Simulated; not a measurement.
# TiSiH₃+ (triplet): correlated methods under varied settings

Aim: run TiSiH₃+ (triplet) at one geometry under a spread of methods and options, and see what each costs and gives.

Computed with an electronic-structure code, Gaussian basis. Level: the settings change from run to run.

21 further runs of the same task are left out: 10 that didn't finish, 11 set aside as unsound or not needed. Runs told in other sessions of the task aren't counted.

**1. The system**

The geometry is a PBE0/def2-TZVP stationary point (not a proven minimum).

5 atoms, charge 1, spin multiplicity 3.

Atoms are counted from 1 here; the program's logs count them from 0.

Bond lengths: Ti1–Si2 2.613 Å, Si2–H3 1.487 Å, Si2–H4 1.487 Å, Si2–H5 1.487 Å. Angles: Ti1–Si2–H3 107.8°, Ti1–Si2–H4 107.8°, Ti1–Si2–H5 107.8°, H3–Si2–H4 111.1°, H3–Si2–H5 111.1°, H4–Si2–H5 111.1°.

**2. BCCD(T) on UHF/def2-SVP**

in.yaml

```yaml
crystal:
  periodic: [false, false, false]
  atoms:
    - {symbol: Ti, position_ang: [-1.046109, 0.019282, 0.028665]}
    - {symbol: Si, position_ang: [1.565489, -0.028855, -0.042897]}
    - {symbol: H, position_ang: [1.993583, -1.452767, -0.048563]}
    - {symbol: H, position_ang: [2.066123, 0.675798, 1.166918]}
    - {symbol: H, position_ang: [1.998760, 0.665300, -1.284367]}
basis:
  gaussian: {orbitals: def2-SVP}
total_charge: 1
magnetization: {spin_polarized: true, initial_magnetization: 2}
hamiltonian: {pseudopotentials: {relativity: scalar}}
correlation: {method: bccd_t, electrons: outside_noble_gas}
scf: {lower_state_search: off}
```

Launch:

```bash
$ dft run in.yaml --threads 1 --pin off --events-out ev --progress --plain --max-ram 2393MiB
```

The log of the run:

```text
Functional definition: HF
  name "HF"
  cite "Fock, Z. Phys. 61, 126 (1930) doi:10.1007/BF01340294"
  parent pbe
  exchange = exact_x
  correlation = 0
these checks for a lower state are left out or cut short: stability, starts, cluster_reference, orbital_swaps, neighbouring_geometries, increment
675 factors; integrals over basis functions are off by at most 9.5e-4 eV
mean field evaluation 1: about -31090.1457 eV, gradient 2.4e1 eV
mean field evaluation 2: about -31090.1661 eV, gradient 2.4e1 eV
mean field evaluation 4: about -31097.6486 eV, gradient 4.1e0 eV
mean field evaluation 8: about -31098.7305 eV, gradient 1.3e0 eV
mean field evaluation 16: about -31099.3103 eV, gradient 6.3e-1 eV
mean field evaluation 32: about -31099.3522 eV, gradient 1.2e-3 eV
mean field -31099.35216966 eV, -1142.8801123369 hartree, gradient 3.5e-6 eV, S^2 2.024230; 0 other end points of the search recorded, 0 dependent functions left out
14 core orbitals not correlated: weight in the atoms' cores, before any rotation towards them, 0.999 or more for the frozen orbitals, at most 0.000 for the correlated occupied ones
reference -31099.35216966 eV, -1142.8801123369 hartree; 6, 4 occupied and 44, 46 virtual orbitals, 675 factors
second order -3.48950343 eV of doubles, -0.00000000 eV of singles
cycle   1  -4.11554630 eV  change   -6.3e-1 eV  update   6.8e-2
cycle   2  -4.35208509 eV  change   -2.4e-1 eV  update   2.9e-2
cycle   3  -4.37374733 eV  change   -2.2e-2 eV  update   1.5e-2
cycle   4  -4.37228083 eV  change    1.5e-3 eV  update   9.6e-3
cycle   5  -4.37167973 eV  change    6.0e-4 eV  update   5.6e-3
cycle   6  -4.37319404 eV  change   -1.5e-3 eV  update   3.1e-3
cycle   7  -4.37425683 eV  change   -1.1e-3 eV  update   1.7e-3
cycle   8  -4.37494303 eV  change   -6.9e-4 eV  update   1.1e-3
cycle   9  -4.37505577 eV  change   -1.1e-4 eV  update   9.0e-4
cycle  10  -4.37499981 eV  change    5.6e-5 eV  update   7.8e-4
cycle  11  -4.37511193 eV  change   -1.1e-4 eV  update   7.1e-4
cycle  12  -4.37535711 eV  change   -2.5e-4 eV  update   6.4e-4
cycle  13  -4.37579882 eV  change   -4.4e-4 eV  update   5.4e-4
cycle  14  -4.37579764 eV  change    1.2e-6 eV  update   4.1e-4
cycle  15  -4.37577427 eV  change    2.3e-5 eV  update   3.0e-4
cycle  16  -4.37588004 eV  change   -1.1e-4 eV  update   2.3e-4
cycle  17  -4.37600144 eV  change   -1.2e-4 eV  update   1.7e-4
cycle  18  -4.37609504 eV  change   -9.4e-5 eV  update   1.2e-4
cycle  19  -4.37611449 eV  change   -1.9e-5 eV  update   7.4e-5
cycle  20  -4.37610462 eV  change    9.9e-6 eV  update   4.9e-5
cycle  21  -4.37611101 eV  change   -6.4e-6 eV  update   3.5e-5
cycle  22  -4.37612461 eV  change   -1.4e-5 eV  update   2.4e-5
cycle  23  -4.37612945 eV  change   -4.8e-6 eV  update   1.7e-5
cycle  24  -4.37613034 eV  change   -8.9e-7 eV  update   1.1e-5
perturbative correction -0.12324789 eV, -0.0045292762 hartree
Total energy: -31103.85154789 eV, -1143.0454614370 hartree
Relativity: scalar
Checks for a lower state left out: stability, starts, cluster_reference, orbital_swaps, neighbouring_geometries, increment
```

Run time: 4 s. Hardware: 1 thread of Intel Xeon 6975P-C, shared host.

From the report: ⟨S²⟩ of the determinant 2.024 (pure triplet: 2.00); correlation -4.4994 eV; largest double amplitude 0.06.

**3. BCCD/STO-3G**

in.yaml

```yaml
crystal:
  periodic: [false, false, false]
  atoms:
    - {symbol: Ti, position_ang: [-1.046109, 0.019282, 0.028665]}
    - {symbol: Si, position_ang: [1.565489, -0.028855, -0.042897]}
    - {symbol: H, position_ang: [1.993583, -1.452767, -0.048563]}
    - {symbol: H, position_ang: [2.066123, 0.675798, 1.166918]}
    - {symbol: H, position_ang: [1.998760, 0.665300, -1.284367]}
basis:
  gaussian: {orbitals: STO-3G}
total_charge: 1
magnetization: {spin_polarized: false, initial_magnetization: 2}
hamiltonian: {xc: {name: PBE}}
correlation: {method: bccd, electrons: all}
```

The command is unchanged.

The log of the run:

```text
Functional definition: PBE
  name "PBE"
  cite "Perdew, Burke & Ernzerhof, Phys. Rev. Lett. 77, 3865 (1996) doi:10.1103/PhysRevLett.77.3865"
  parent pbe
  parameter kappa = 0.804
  parameter beta = 0.06672455060314922
  exchange = pbe_x(kappa = kappa, mu = beta*pi^2/3)
  correlation = pbe_c(beta = beta)
372 factors; integrals over basis functions are off by at most 1.4e-4 eV
mean field evaluation 1: about -30686.4467 eV, gradient 1.7e1 eV
mean field evaluation 2: about -30686.4251 eV, gradient 1.7e1 eV
mean field evaluation 4: about -30689.3195 eV, gradient 6.6e0 eV
mean field evaluation 8: about -30689.0801 eV, gradient 3.1e0 eV
mean field evaluation 16: about -30689.6432 eV, gradient 1.7e-3 eV
mean field evaluation 32: about -30688.1090 eV, gradient 5.3e0 eV
mean field evaluation 64: about -30689.6391 eV, gradient 2.0e-1 eV
mean field evaluation 96: about -30689.6432 eV, gradient 4.3e-4 eV
mean field evaluation 128: about -30689.2386 eV, gradient 5.3e-1 eV
mean field evaluation 160: about -30669.3291 eV, gradient 2.1e1 eV
mean field -30689.64321337 eV, -1127.8235859041 hartree, gradient 2.2e-10 eV, S^2 2.000000; 12 other end points of the search recorded, 0 dependent functions left out
mean field evaluation 192: about -30662.6688 eV, gradient 7.1e-2 eV
mean field evaluation 224: about -30662.2463 eV, gradient 2.7e0 eV
mean field evaluation 256: about -30662.6689 eV, gradient 5.3e-4 eV
reference -30662.12468810 eV, -1126.8122987530 hartree; 20, 18 occupied and 10, 12 virtual orbitals, 372 factors
second order -3.15191998 eV of doubles, -0.41128253 eV of singles
cycle   1  -4.03514374 eV  change   -4.8e-1 eV  update   8.0e-2
cycle   2  -4.28356272 eV  change   -2.5e-1 eV  update   3.9e-2
cycle   3  -4.38297397 eV  change   -9.9e-2 eV  update   2.4e-2
cycle   4  -4.38955100 eV  change   -6.6e-3 eV  update   1.5e-2
cycle   5  -4.38740546 eV  change    2.1e-3 eV  update   6.5e-3
cycle   6  -4.38719457 eV  change    2.1e-4 eV  update   3.4e-3
cycle   7  -4.38710153 eV  change    9.3e-5 eV  update   1.8e-3
cycle   8  -4.38746794 eV  change   -3.7e-4 eV  update   1.0e-3
cycle   9  -4.38719200 eV  change    2.8e-4 eV  update   5.1e-4
cycle  10  -4.38698840 eV  change    2.0e-4 eV  update   2.1e-4
cycle  11  -4.38704974 eV  change   -6.1e-5 eV  update   1.1e-4
cycle  12  -4.38703086 eV  change    1.9e-5 eV  update   7.8e-5
cycle  13  -4.38702176 eV  change    9.1e-6 eV  update   6.7e-5
cycle  14  -4.38698926 eV  change    3.3e-5 eV  update   6.2e-5
cycle  15  -4.38697839 eV  change    1.1e-5 eV  update   5.7e-5
cycle  16  -4.38699724 eV  change   -1.9e-5 eV  update   5.0e-5
cycle  17  -4.38701866 eV  change   -2.1e-5 eV  update   3.9e-5
Total energy: -30666.51170675 eV, -1126.9735187149 hartree
```

Wall time 12 s (1 thread of Intel Xeon 6975P-C, shared host).

From the report: correlation -4.3870 eV; largest double amplitude 0.07.

**4. HF (ROHF)/6-31G**

in.yaml: that of step 3 with these lines changed.

```diff
@@ -9,6 +9,6 @@
 basis:
-  gaussian: {orbitals: STO-3G}
+  gaussian: {orbitals: 6-31G, fitting: {mean_field: def2-universal-jkfit}}
 total_charge: 1
 magnetization: {spin_polarized: false, initial_magnetization: 2}
-hamiltonian: {xc: {name: PBE}}
-correlation: {method: bccd, electrons: all}
+hamiltonian: {xc: hf}
+output: {orbitals: {seedname: orbitals}}
```

Same command.

The log of the run:

```text
Functional definition: HF
  name "HF"
  cite "Fock, Z. Phys. 61, 126 (1930) doi:10.1007/BF01340294"
  parent pbe
  exchange = exact_x
  correlation = 0
446 factors; integrals over basis functions are off by at most 7.9e-2 eV
mean field evaluation 1: about -30977.3205 eV, gradient 2.9e1 eV
mean field evaluation 2: about -30973.8230 eV, gradient 4.7e1 eV
mean field evaluation 4: about -30981.8610 eV, gradient 7.5e0 eV
mean field evaluation 8: about -30982.3046 eV, gradient 8.0e-1 eV
mean field evaluation 16: about -30985.5042 eV, gradient 5.7e0 eV
mean field evaluation 32: about -30985.9871 eV, gradient 2.6e-1 eV
mean field evaluation 64: about -30985.9740 eV, gradient 1.0e-1 eV
mean field evaluation 96: about -30985.7737 eV, gradient 9.2e-1 eV
mean field evaluation 128: about -30985.8900 eV, gradient 5.1e-1 eV
mean field evaluation 160: about -30985.5409 eV, gradient 2.8e0 eV
mean field evaluation 192: about -30985.8594 eV, gradient 4.4e-1 eV
mean field evaluation 224: about -30982.6489 eV, gradient 4.5e0 eV
mean field evaluation 256: about -30986.0004 eV, gradient 1.9e-1 eV
mean field evaluation 288: about -30985.9178 eV, gradient 6.0e-1 eV
mean field evaluation 320: about -30983.5064 eV, gradient 2.0e1 eV
mean field evaluation 352: about -30982.1806 eV, gradient 2.4e0 eV
mean field evaluation 384: about -30981.9126 eV, gradient 2.1e0 eV
mean field evaluation 416: about -30982.3860 eV, gradient 2.7e-1 eV
mean field evaluation 448: about -30985.8819 eV, gradient 2.4e-1 eV
mean field -30986.00182622 eV, -1138.7145640473 hartree, gradient 3.4e-6 eV, S^2 2.000000; 9 other end points of the search recorded, 0 dependent functions left out
reference -30986.00182622 eV, -1138.7145640473 hartree; 20, 18 occupied and 28, 30 virtual orbitals, 446 factors
Total energy: -30986.00182622 eV, -1138.7145640473 hartree
```

Run time: 5.5 s. Hardware: 1 thread of Intel Xeon 6975P-C, shared host.

**5. CCSD(T) on UHF/def2-SVP**

in.yaml: that of step 4 with these lines changed.

```diff
@@ -9,6 +9,7 @@
 basis:
-  gaussian: {orbitals: 6-31G, fitting: {mean_field: def2-universal-jkfit}}
+  gaussian: {orbitals: def2-SVP}
 total_charge: 1
-magnetization: {spin_polarized: false, initial_magnetization: 2}
-hamiltonian: {xc: hf}
-output: {orbitals: {seedname: orbitals}}
+magnetization: {spin_polarized: true, initial_magnetization: 2}
+correlation: {method: ccsd_t, electrons: valence, diis_vectors: 2}
+accuracy: high
+scf: {omitted_lower_state_checks: [cluster_reference]}
```

Same command.

The log of the run:

```text
Functional definition: HF
  name "HF"
  cite "Fock, Z. Phys. 61, 126 (1930) doi:10.1007/BF01340294"
  parent pbe
  exchange = exact_x
  correlation = 0
these checks for a lower state are left out or cut short: cluster_reference
1378 factors; integrals over basis functions are off by at most 4.1e-9 eV
mean field evaluation 1: about -30974.9527 eV, gradient 2.4e1 eV
mean field evaluation 2: about -30975.0444 eV, gradient 2.4e1 eV
mean field evaluation 4: about -30982.3255 eV, gradient 4.1e0 eV
mean field evaluation 8: about -30983.3796 eV, gradient 1.3e0 eV
mean field evaluation 16: about -30983.9928 eV, gradient 5.6e-1 eV
mean field evaluation 32: about -30984.0383 eV, gradient 2.9e-4 eV
mean field evaluation 64: about -30981.2878 eV, gradient 1.2e1 eV
mean field evaluation 96: about -30984.0352 eV, gradient 1.4e-1 eV
mean field evaluation 128: about -30983.9968 eV, gradient 2.7e-2 eV
mean field evaluation 160: about -30983.9885 eV, gradient 3.3e0 eV
mean field evaluation 192: about -30984.0233 eV, gradient 1.6e0 eV
mean field evaluation 224: about -30984.0357 eV, gradient 4.8e-1 eV
mean field evaluation 256: about -30980.3725 eV, gradient 1.8e1 eV
mean field evaluation 288: about -30981.6749 eV, gradient 2.2e0 eV
mean field evaluation 320: about -30983.9978 eV, gradient 9.7e-7 eV
mean field evaluation 352: about -30983.0334 eV, gradient 2.0e0 eV
mean field evaluation 384: about -30983.9962 eV, gradient 2.1e-3 eV
mean field evaluation 416: about -30984.0313 eV, gradient 1.4e-1 eV
mean field -30984.03827652 eV, -1138.6424049268 hartree, gradient 9.7e-8 eV, S^2 2.021361; 20 other end points of the search recorded, 0 dependent functions left out
10 core orbitals not correlated: weight in the atoms' cores, before any rotation towards them, 1.000 or more for the frozen orbitals, at most 0.000 for the correlated occupied ones
reference -30984.03827652 eV, -1138.6424049268 hartree; 10, 8 occupied and 44, 46 virtual orbitals, 1378 factors
second order -7.22031392 eV of doubles, -0.00000000 eV of singles
cycle   1  -8.15715225 eV  change   -9.4e-1 eV  update   7.8e-2
cycle   2  -8.47993545 eV  change   -3.2e-1 eV  update   3.0e-2
cycle   3  -8.52092722 eV  change   -4.1e-2 eV  update   1.6e-2
cycle   4  -8.52434817 eV  change   -3.4e-3 eV  update   8.8e-3
cycle   5  -8.52471160 eV  change   -3.6e-4 eV  update   5.5e-3
cycle   6  -8.52245292 eV  change    2.3e-3 eV  update   3.2e-3
cycle   7  -8.52120935 eV  change    1.2e-3 eV  update   2.3e-3
cycle   8  -8.52097460 eV  change    2.3e-4 eV  update   1.6e-3
cycle   9  -8.52122397 eV  change   -2.5e-4 eV  update   1.0e-3
cycle  10  -8.52137282 eV  change   -1.5e-4 eV  update   7.4e-4
cycle  11  -8.52134798 eV  change    2.5e-5 eV  update   5.4e-4
cycle  12  -8.52128630 eV  change    6.2e-5 eV  update   4.4e-4
cycle  13  -8.52119097 eV  change    9.5e-5 eV  update   3.8e-4
cycle  14  -8.52114055 eV  change    5.0e-5 eV  update   3.1e-4
cycle  15  -8.52110720 eV  change    3.3e-5 eV  update   2.7e-4
cycle  16  -8.52109706 eV  change    1.0e-5 eV  update   2.2e-4
cycle  17  -8.52110493 eV  change   -7.9e-6 eV  update   1.8e-4
cycle  18  -8.52113172 eV  change   -2.7e-5 eV  update   1.4e-4
cycle  19  -8.52115582 eV  change   -2.4e-5 eV  update   1.1e-4
cycle  20  -8.52117447 eV  change   -1.9e-5 eV  update   8.0e-5
cycle  21  -8.52118668 eV  change   -1.2e-5 eV  update   6.5e-5
cycle  22  -8.52119746 eV  change   -1.1e-5 eV  update   5.4e-5
cycle  23  -8.52120151 eV  change   -4.0e-6 eV  update   4.6e-5
cycle  24  -8.52120496 eV  change   -3.5e-6 eV  update   4.1e-5
cycle  25  -8.52120574 eV  change   -7.8e-7 eV  update   3.7e-5
cycle  26  -8.52120527 eV  change    4.7e-7 eV  update   3.3e-5
cycle  27  -8.52120266 eV  change    2.6e-6 eV  update   3.1e-5
cycle  28  -8.52119982 eV  change    2.8e-6 eV  update   2.8e-5
cycle  29  -8.52119810 eV  change    1.7e-6 eV  update   2.5e-5
cycle  30  -8.52119638 eV  change    1.7e-6 eV  update   2.4e-5
cycle  31  -8.52118715 eV  change    9.2e-6 eV  update   2.1e-5
cycle  32  -8.52118684 eV  change    3.1e-7 eV  update   1.3e-5
cycle  33  -8.52118696 eV  change   -1.1e-7 eV  update   1.1e-5
cycle  34  -8.52118672 eV  change    2.4e-7 eV  update   4.3e-6
cycle  35  -8.52118665 eV  change    7.0e-8 eV  update   3.2e-6
cycle  36  -8.52118641 eV  change    2.4e-7 eV  update   2.6e-6
cycle  37  -8.52118615 eV  change    2.6e-7 eV  update   2.0e-6
cycle  38  -8.52118577 eV  change    3.9e-7 eV  update   1.8e-6
cycle  39  -8.52118535 eV  change    4.2e-7 eV  update   1.2e-6
cycle  40  -8.52118513 eV  change    2.2e-7 eV  update   9.4e-7
cycle  41  -8.52118511 eV  change    2.0e-8 eV  update   6.6e-7
cycle  42  -8.52118515 eV  change   -4.5e-8 eV  update   5.9e-7
cycle  43  -8.52118520 eV  change   -5.0e-8 eV  update   3.6e-7
cycle  44  -8.52118528 eV  change   -7.7e-8 eV  update   3.0e-7
cycle  45  -8.52118542 eV  change   -1.4e-7 eV  update   2.5e-7
cycle  46  -8.52118548 eV  change   -6.1e-8 eV  update   1.9e-7
cycle  47  -8.52118554 eV  change   -6.2e-8 eV  update   1.6e-7
cycle  48  -8.52118560 eV  change   -5.3e-8 eV  update   1.0e-7
cycle  49  -8.52118561 eV  change   -1.1e-8 eV  update   8.3e-8
cycle  50  -8.52118560 eV  change    2.7e-9 eV  update   6.5e-8
cycle  51  -8.52118559 eV  change    1.4e-8 eV  update   5.6e-8
cycle  52  -8.52118559 eV  change    3.0e-9 eV  update   3.9e-8
cycle  53  -8.52118558 eV  change    7.1e-9 eV  update   3.5e-8
cycle  54  -8.52118557 eV  change    9.9e-9 eV  update   2.9e-8
cycle  55  -8.52118557 eV  change    5.3e-9 eV  update   2.3e-8
cycle  56  -8.52118556 eV  change    4.1e-9 eV  update   1.9e-8
cycle  57  -8.52118556 eV  change    5.6e-9 eV  update   1.3e-8
cycle  58  -8.52118555 eV  change    1.2e-9 eV  update   1.0e-8
cycle  59  -8.52118555 eV  change   9.1e-10 eV  update   8.5e-9
cycle  60  -8.52118555 eV  change   3.1e-10 eV  update   6.7e-9
cycle  61  -8.52118555 eV  change   4.5e-11 eV  update   5.2e-9
cycle  62  -8.52118555 eV  change  -3.4e-10 eV  update   4.6e-9
cycle  63  -8.52118555 eV  change  -7.4e-10 eV  update   4.1e-9
cycle  64  -8.52118556 eV  change  -8.9e-10 eV  update   3.5e-9
cycle  65  -8.52118556 eV  change  -8.2e-10 eV  update   2.9e-9
cycle  66  -8.52118556 eV  change   -1.1e-9 eV  update   2.3e-9
cycle  67  -8.52118556 eV  change  -2.5e-10 eV  update   1.8e-9
perturbative correction -0.20347553 eV, -0.0074775879 hartree
Total energy: -30992.76293761 eV, -1138.9630303081 hartree
Checks for a lower state left out: cluster_reference
```

Run time: 30 s. Hardware: 1 thread of Intel Xeon 6975P-C, shared host; peak memory 0.34 GiB.

From the report: ⟨S²⟩ of the determinant 2.021 (pure triplet: 2.00); correlation -8.7247 eV; T1 0.020; largest double amplitude 0.07.

[end of part 1 of 2]
